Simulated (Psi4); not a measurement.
# SF6 (sulfur hexafluoride) at B3LYP/6-31G(d) (Cartesian functions)

Aim: the vertical singlet–triplet gap of SF6 (sulfur hexafluoride) at B3LYP/6-31G* (Cartesian functions), from 2 runs. 

The results are computed with Psi4 1.11.

2 further runs of the same task are left out: 2 set aside as unsound or not needed. Runs told in other sessions of the task aren't counted.

**What is known from experiment.**

The fluorine K-edge absorption of SF₆ gas was measured by photoion yield, with the photon energy calibrated against the Kγ line of helium-like oxygen. The first resonance, a₁g, lies at 688.448 ± 0.06 eV [1]. Earlier measurements tabulated with it fall within about 0.6 eV on either side [1]. Further peaks follow at 692.082, 694.217 and 696.296 eV, each ± 0.06 eV [1], and a t₂g resonance at 699.446 eV [3]. The middle three are blends, so each maximum is better compared with a simulated band than with a single transition. The accompanying TDDFT spectrum was shifted to match the first resonance [3], and therefore does not test its absolute energy.

For F 1s ionisation, an earlier XPS value of 694.6 eV is quoted beside an edge energy about 2.4 eV higher from the calibrated work [1]. The XPS value is the closer to the usual figure of about 695 eV. If it holds, the 696.296 eV peak lies above the threshold.

Hard X-ray photoelectron spectra of the gas show states with two 1s holes and one electron promoted to an empty valence orbital. Relative to the neutral ground state, the fluorine peaks lie near 1478.5 and 1485.0 eV, and the sulphur peak near 5168.5 eV with a shoulder near 5171.0 eV, all ± 0.7 eV [4]. Relativity raises the sulphur energies appreciably, so a calculation must include it.

Potassium-ion energy loss in K + SF₆ collisions gives vertical electron affinities of −2.77 ± 0.14 and −6.33 ± 0.10 eV from fitted peaks [2]. The second is related to a dissociative attachment resonance near 5.4 eV that yields F⁻, a mismatch of 0.9 eV being considered acceptable [2].

A weak feature at lower energy loss gives 0.95 ± 0.11 eV, attributed to intact SF₆⁻ and found to agree with earlier adiabatic affinities [2]. Its reading as a vertical affinity is doubtful, because the S–F bonds lengthen markedly on attachment. An earlier adiabatic value of 0.32 ± 0.15 eV at 0 K, also quoted there [2], is far below the usual value of about 1.0 eV.

Sources

[1] "A new benchmark of soft X-ray transition energies of Ne, CO2, and SF6: paving a pathway towards ppm accuracy" (2022, doi:10.1140/epjd/s10053-022-00355-0)
[2] "SF6 Negative Ion Formation in Charge Transfer Experiments" (2024, doi:10.3390/molecules29174118)
[3] "A new benchmark of soft X-ray transition energies of Ne, CO$_2$, and SF$_6$: paving a pathway towards ppm accuracy" (2022, arXiv:2203.03725)
[4] "Cationic double K-hole pre-edge states of CS2 and SF6" (2017, doi:10.1038/s41598-017-13607-6)

This is context; the session makes no direct comparison.

### Step 1. The molecule

SF6: 7 atoms, total charge 0, spin state singlet. SMILES: `FS(F)(F)(F)(F)F`. Geometry: relaxed at PBE0-D4/def2-TZVP.

Bond lengths: F1–S2 1.565 Å, S2–F3 1.565 Å, S2–F4 1.565 Å, S2–F5 1.565 Å, S2–F6 1.565 Å, S2–F7 1.565 Å. Some angles: F1–S2–F3 90.0°, F1–S2–F4 90.0°, F1–S2–F5 180.0°, F1–S2–F6 90.0°, F1–S2–F7 90.0°, F3–S2–F4 180.0°, F3–S2–F5 90.0°, F3–S2–F6 90.0°, F3–S2–F7 90.0°, F4–S2–F5 90.0°.

### Step 2. Energy and gradient at B3LYP/6-31G(d) (Cartesian functions)

File calc.inp:

```
memory 2200 MB

molecule geom {
  0 1
  F     -0.566040    -1.308390     0.646140
  S      0.000000     0.000000     0.000000
  F      1.164640     0.012530     1.045590
  F     -1.164600    -0.012550    -1.045640
  F      0.565990     1.308430    -0.646120
  F     -0.879260     0.858880     0.969040
  F      0.879260    -0.858900    -0.969010
  symmetry c1
}

set basis 6-31G*
set puream false
set e_convergence 1e-09
set d_convergence 1e-08
set scf_type pk
set dft_radial_points 99
set dft_spherical_points 590

E, wfn = gradient('b3lyp', return_wfn=True)
oeprop(wfn, 'DIPOLE', 'LOWDIN_CHARGES', 'MULLIKEN_CHARGES', title='B3LYP')
```

The run is started by

```console
$ psi4 -n 1 calc.inp calc.out
```

calc.out:

```text
[...]
  Running in c1 symmetry.
[...]
  Nuclear repulsion =  565.564093798421709
[...]
  Multiplicity = 1
[...]
  Nalpha       = 35
  Nbeta        = 35
[...]
    Number of basis functions: 109
[...]
   @RKS iter   1:  -996.86371587217377    6.61795e-01   7.82445e-03 ADIIS/DIIS
[...]
   @RKS iter   9:  -997.10134778745532   -1.65983e-11   4.04466e-09 DIIS
[...]
    Orbital Energies [Eh]
    ---------------------
    Doubly Occupied:
       1A    -89.342667     2A    -24.764758     3A    -24.764757
       4A    -24.764751     5A    -24.764750     6A    -24.764749
       7A    -24.764748     8A     -8.336217     9A     -6.303194
      10A     -6.303194    11A     -6.303194    12A     -1.413871
      13A     -1.286835    14A     -1.286829    15A     -1.286829
      16A     -1.233772    17A     -1.233769    18A     -0.815732
      19A     -0.668648    20A     -0.668644    21A     -0.668643
      22A     -0.559234    23A     -0.559233    24A     -0.559230
      25A     -0.526460    26A     -0.526457    27A     -0.470925
      28A     -0.470924    29A     -0.470922    30A     -0.466442
      31A     -0.466441    32A     -0.466438    33A     -0.425183
      34A     -0.425182    35A     -0.425181
[...]
  @RKS Final Energy:  -997.10134778745532
   => Energetics <=
    Nuclear Repulsion Energy =            565.5640937984217089
    One-Electron Energy =               -2509.0187189103471610
    Two-Electron Energy =                1017.9608733565045213
    DFT Exchange-Correlation Energy =     -71.6075960320344507
    Empirical Dispersion Energy =           0.0000000000000000
    VV10 Nonlocal Energy =                  0.0000000000000000
    Total Energy =                       -997.1013477874553246
[...]
  -Total Gradient:
     Atom            X                  Y                   Z
    ------   -----------------  -----------------  -----------------
       1        0.010257876445     0.023766595826    -0.011706996972
       2        0.000003282846    -0.000004316058     0.000000328132
       3       -0.021164018432    -0.000220114061    -0.018996339242
       4        0.021168247883     0.000215882792     0.018987946081
       5       -0.010262414104    -0.023756899490     0.011707254071
       6        0.015959164424    -0.015560655016    -0.017602284994
       7       -0.015962141477     0.015559542855     0.017610142261
[...]
 Multipole Moments:
 ------------------------------------------------------------------------------------
     Multipole            Electronic (a.u.)      Nuclear  (a.u.)        Total (a.u.)
 ------------------------------------------------------------------------------------
 L = 1.  Multiply by 2.5417464519 to convert [e a0] to [Debye]
 Dipole X            :          0.0000092            0.0000021            0.0000113
 Dipole Y            :         -0.0000091            0.0000000           -0.0000091
 Dipole Z            :          0.0000007            0.0000000            0.0000007
 Magnitude           :                                                    0.0000145
[...]
  Mulliken Charges: (a.u.)
   Center  Symbol    Alpha    Beta     Spin     Total
       1     F     4.62973  4.62973  0.00000 -0.25946
       2     S     7.22163  7.22163  0.00000  1.55674
       3     F     4.62973  4.62973  0.00000 -0.25946
       4     F     4.62973  4.62973  0.00000 -0.25946
       5     F     4.62973  4.62973  0.00000 -0.25946
       6     F     4.62973  4.62973  0.00000 -0.25945
       7     F     4.62972  4.62972  0.00000 -0.25945
   Total alpha = 35.00000, Total beta = 35.00000, Total charge = -0.00000
  Lowdin Charges: (a.u.)
[...]
```

Run time: 27 s. Hardware: 1 thread of Intel Xeon Platinum 8488C (Sapphire Rapids), shared host; peak memory 0.84 GiB.

### Step 3. The triplet: a single-point energy at UB3LYP/6-31G(d) (Cartesian functions)

File calc.py:

```python
import psi4

psi4.set_memory('2200 MB')
psi4.set_num_threads(1)
psi4.set_output_file('run.log', False)

m = psi4.geometry("""
0 3
F     -0.566040    -1.308390     0.646140
S      0.000000     0.000000     0.000000
F      1.164640     0.012530     1.045590
F     -1.164600    -0.012550    -1.045640
F      0.565990     1.308430    -0.646120
F     -0.879260     0.858880     0.969040
F      0.879260    -0.858900    -0.969010
symmetry c1
""")

options = {'reference': 'uks', 'puream': False, 'e_convergence': 1e-09, 'd_convergence': 1e-08, 'scf_type': 'pk', 'dft_radial_points': 99, 'dft_spherical_points': 590, 'maxiter': 100}
psi4.set_options(options)

energy_value, wavefunction = psi4.energy('b3lyp/6-31G*', return_wfn=True)
print(f'total energy {energy_value:.8f} hartree = {energy_value * 27.211386:.5f} eV')
```

The run is started by

```console
$ python calc.py
```

run.log:

```text
[...]
  Running in c1 symmetry.
[...]
  Nuclear repulsion =  565.564093798421709
[...]
  Multiplicity = 3
[...]
  Nalpha       = 36
  Nbeta        = 34
[...]
    Number of basis functions: 109
[...]
   @UKS iter   1:  -996.64867247726647    8.76838e-01   6.15230e-03 ADIIS/DIIS
[...]
   @UKS iter  27:  -996.79087730308822   -9.66338e-12   6.12266e-09 DIIS
[...]
   @S^2 Observed:                2.003447807E+00
[...]
    Orbital Energies [Eh]
    ---------------------
    Alpha Occupied:
       1A    -89.214695     2A    -24.765710     3A    -24.765700
       4A    -24.765697     5A    -24.765696     6A    -24.765696
       7A    -24.765693     8A     -8.235627     9A     -6.197190
      10A     -6.197190    11A     -6.197156    12A     -1.408502
      13A     -1.290475    14A     -1.290471    15A     -1.290270
      16A     -1.241524    17A     -1.241521    18A     -0.815559
      19A     -0.668316    20A     -0.668311    21A     -0.666395
      22A     -0.570202    23A     -0.570199    24A     -0.558841
      25A     -0.534736    26A     -0.534733    27A     -0.488309
      28A     -0.488307    29A     -0.486295    30A     -0.475573
      31A     -0.470953    32A     -0.470951    33A     -0.446624
      34A     -0.433042    35A     -0.433040    36A     -0.109660
[...]
  @UKS Final Energy:  -996.79087730308822
   => Energetics <=
    Nuclear Repulsion Energy =            565.5640937984217089
    One-Electron Energy =               -2510.1653772100357855
    Two-Electron Energy =                1019.4627770764432171
    DFT Exchange-Correlation Energy =     -71.6523709679173635
    Empirical Dispersion Energy =           0.0000000000000000
    VV10 Nonlocal Energy =                  0.0000000000000000
    Total Energy =                       -996.7908773030882230
  UHF NO Occupations:
  HONO-2 :   34  A 1.9997160
  HONO-1 :   35  A 1.0000000
[...]
 Multipole Moments:
 ------------------------------------------------------------------------------------
     Multipole            Electronic (a.u.)      Nuclear  (a.u.)        Total (a.u.)
 ------------------------------------------------------------------------------------
 L = 1.  Multiply by 2.5417464519 to convert [e a0] to [Debye]
 Dipole X            :         -0.0000028            0.0000021           -0.0000006
 Dipole Y            :         -0.0000002            0.0000000           -0.0000002
 Dipole Z            :          0.0000029            0.0000000            0.0000029
 Magnitude           :                                                    0.0000030
[...]
```

The script printed:

```text
total energy -996.79087730 hartree = -27124.06132 eV
```

Wall time 61 s (1 thread of Intel Xeon Platinum 8488C (Sapphire Rapids), shared host); peak memory 0.84 GiB.

### Step 4. Results

Level: B3LYP/6-31G* (Cartesian functions).

| quantity | value |
| --- | --- |
| singlet: total energy | -997.10135 Eh |
| singlet: dipole moment | 0.00 D |
| singlet: HOMO energy | -11.57 eV |
| singlet: LUMO energy | -1.23 eV |
| singlet: HOMO–LUMO gap | 10.34 eV |
| singlet: largest force on an atom | 1.462 eV/Å |
| triplet: total energy | -996.79088 Eh |
| triplet: dipole moment | 0.00 D |
| triplet: HOMO energy (highest over α and β) | -2.98 eV |
| triplet: ⟨S²⟩ | 2.003 |
| vertical energy of the triplet above the singlet | 8.448 eV |

**Reading.** At this shape the triplet lies 8.45 eV (195 kcal/mol) above the singlet. The largest force (singlet) is 1.46 eV/Å: the shape isn't a stationary point for this species at this level.
